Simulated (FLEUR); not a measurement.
A run of FLEUR MaX-R8.1 (later development tree) is set up as follows.

File inp.xml:

```xml
<?xml version="1.0" encoding="UTF-8" standalone="no"?>
<fleurInput fleurInputVersion="0.39">
   <comment>
      TiTeS                                                                                               
   </comment>
   <calculationSetup>
      <cutoffs Kmax="5.0" Gmax="15.5" GmaxXC="15.5" numbands="0"/>
      <scfLoop itmax="100" minDistance="0.0002" maxIterBroyd="50" imix="Anderson" alpha="0.05" precondParam="0.0" spinf="2.0" sdNocoIR="T"/>
      <coreElectrons ctail="T" frcor="F" kcrel="0" coretail_lmax="0"/>
      <xcFunctional name="PBEs" relativisticCorrections="F"/>
      <magnetism jspins="1"/>
      <soc l_soc="F" theta="0.0" phi="0.0" spav="F"/>
      <expertModes spex="0" secvar="F"/>
      <geometryOptimization l_f="F" forcealpha="1.0" forcemix="BFGS" epsdisp="0.00001" epsforce="0.00001"/>
      <ldaU l_linMix="F" mixParam="0.05" spinf="1.0"/>
   </calculationSetup>
   <cell>
      <bzIntegration valenceElectrons="40.0" mode="hist" fermiSmearingEnergy="0.00183747">
         <kPointListSelection listName="default-1"/>
         <!-- k-points included here -->
         <xi:include xmlns:xi="http://www.w3.org/2001/XInclude" href="kpts.xml"> </xi:include>
      </bzIntegration>
      <!-- symmetry operations included here -->
      <xi:include xmlns:xi="http://www.w3.org/2001/XInclude" href="sym.xml"> </xi:include>
      <bulkLattice scale="1.0">
         <bravaisMatrix>
            <row-1>    6.8096304139812878     0.0000000000000000     0.0000000000000000</row-1>
            <row-2>   -3.4048152069906439     5.8973129289376791     0.0000000000000000</row-2>
            <row-3>    0.0000000000000000     0.0000000000000000    12.3315710621317240</row-3>
         </bravaisMatrix>
      </bulkLattice>
   </cell>
   <atomSpecies>
      <species name="Tellurium (Te)" element="Te" atomicNumber="52">
         <mtSphere radius="2.63" gridPoints="877" logIncrement="0.015"/>
         <atomicCutoffs lmax="10" lnonsphr="10"/>
         <electronConfig flipSpins="F">
            <coreConfig>(1s1/2) (2s1/2) (2p1/2) (2p3/2) (3s1/2) (3p1/2) (3p3/2) (4s1/2) (3d3/2) (3d5/2)</coreConfig>
[... 20 lines left out ...]
         </electronConfig>
         <energyParameters s="4" p="4" d="3" f="4"/>
         <ldaU l="2" U="3" J="0.0" l_amf="F"/>
         <lo type="SCLO" l="0" n="3" eDeriv="0"/>
         <lo type="SCLO" l="1" n="3" eDeriv="0"/>
         <lo type="SCLO" l="1" n="3" eDeriv="1"/>
         <lo type="SCLO" l="3" n="4" eDeriv="2"/>
      </species>
      <species name="Sulfur (S)" element="S" atomicNumber="16">
         <mtSphere radius="1.96" gridPoints="655" logIncrement="0.018"/>
         <atomicCutoffs lmax="8" lnonsphr="8"/>
         <electronConfig flipSpins="F">
            <coreConfig>(1s1/2) (2s1/2) (2p1/2) (2p3/2)</coreConfig>
            <valenceConfig>(3s1/2) (3p1/2) (3p3/2)</valenceConfig>
            <stateOccupation state="(3p1/2)" spinUp="0.666667" spinDown="0.666667"/>
            <stateOccupation state="(3p3/2)" spinUp="1.333333" spinDown="1.333333"/>
         </electronConfig>
         <energyParameters s="3" p="3" d="3" f="4"/>
         <lo type="SCLO" l="0" n="3" eDeriv="2"/>
         <lo type="SCLO" l="1" n="3" eDeriv="2"/>
         <lo type="SCLO" l="2" n="3" eDeriv="2"/>
         <lo type="SCLO" l="3" n="4" eDeriv="2"/>
      </species>
   </atomSpecies>
   <atomGroups>
      <atomGroup species="Tellurium (Te)">
         <relPos label="                   1">.0000000000 .0000000000 -.2529903000</relPos>
         <force calculate="T" relaxXYZ="TTT"/>
      </atomGroup>
      <atomGroup species="Titanium (Ti)">
         <relPos label="                   2">1.000/3.000 -1.000/3.000 .0332652300</relPos>
         <force calculate="T" relaxXYZ="TTT"/>
      </atomGroup>
      <atomGroup species="Sulfur (S)">
         <relPos label="                   3">-1.000/3.000 1.000/3.000 .2197240700</relPos>
         <force calculate="T" relaxXYZ="TTT"/>
      </atomGroup>
   </atomGroups>
   <output dos="F" band="F" slice="F">
      <checks vchk="F" cdinf="F"/>
      <bandDOS minEnergy="-.5*Htr" maxEnergy="0.5*Htr" sigma="0.015" storeEVData="T"/>
      <vacuumDOS vacdos="F" integ="F" star="F" nstars="0" locx1="0.0" locy1="0.0" locx2="0.0" locy2="0.0" nstm="0" tworkf="0.0"/>
      <unfoldingBand unfoldBand="F" supercellX="1" supercellY="1" supercellZ="1"/>
      <plotting iplot="0" polar="F">
         <plot TwoD="T" vec1="  1.0  0.0  0.0" vec2="  0.0  1.0  0.0" vec3="  0.0  0.0  1.0" zero="  0.0  0.0  0.0" file="plot"/>
      </plotting>
      <chargeDensitySlicing numkpt="0" minEigenval="0.0" maxEigenval="0.0" nnne="0" pallst="F"/>
      <specialOutput eonly="F"/>
      <moessbauerParams electricFieldGradient="T" isomerShift="T" coreHyperfine="T" valenceHyperfine="T"/>
      <magneticCircularDichroism mcd="F" energyLo="-10.0" energyUp="0.0"/>
   </output>
  <!-- We include the file relax.xml here to enable relaxations (see documentation) -->
  <xi:include xmlns:xi="http://www.w3.org/2001/XInclude" href="relax.xml"> <xi:fallback/> </xi:include>
</fleurInput>
```

crystal.txt

```
TiTeS
&input cartesian=F /
3.6035012298  0.0000000000  0.0000000000
-1.8017506149  3.1207236076  0.0000000000
0.0000000000  0.0000000000  6.5255863808
1.8897261246
1.0 1.0 1.0

3
52 0.0000000000  0.0000000000  0.7470097000
22 0.3333333333  0.6666666667  0.0332652300
16 0.6666666667  0.3333333333  0.2197240700

&kpt div1=7 div2=7 div3=3 gamma=T /
```

Potentials or basis: all-electron, FLAPW.

The run is started by

```sh
$ inpgen -f crystal.txt -profile fastHighL
$ # inp.xml edited to the form shown
$ fleur_MPI
```

(1) What does it give for the band gap on the k mesh?

Answers

(1) none (metal or under the smearing width).

Caveat: U without spin polarisation on a metal has little footing.

The PBEsol+U single point behind this (3 atoms in its input) took 9.6 min of wall time on one thread of Arm Neoverse V2. The command was `inpgen -f crystal.txt -profile fastHighL; fleur_MPI`. The host was shared with other jobs.
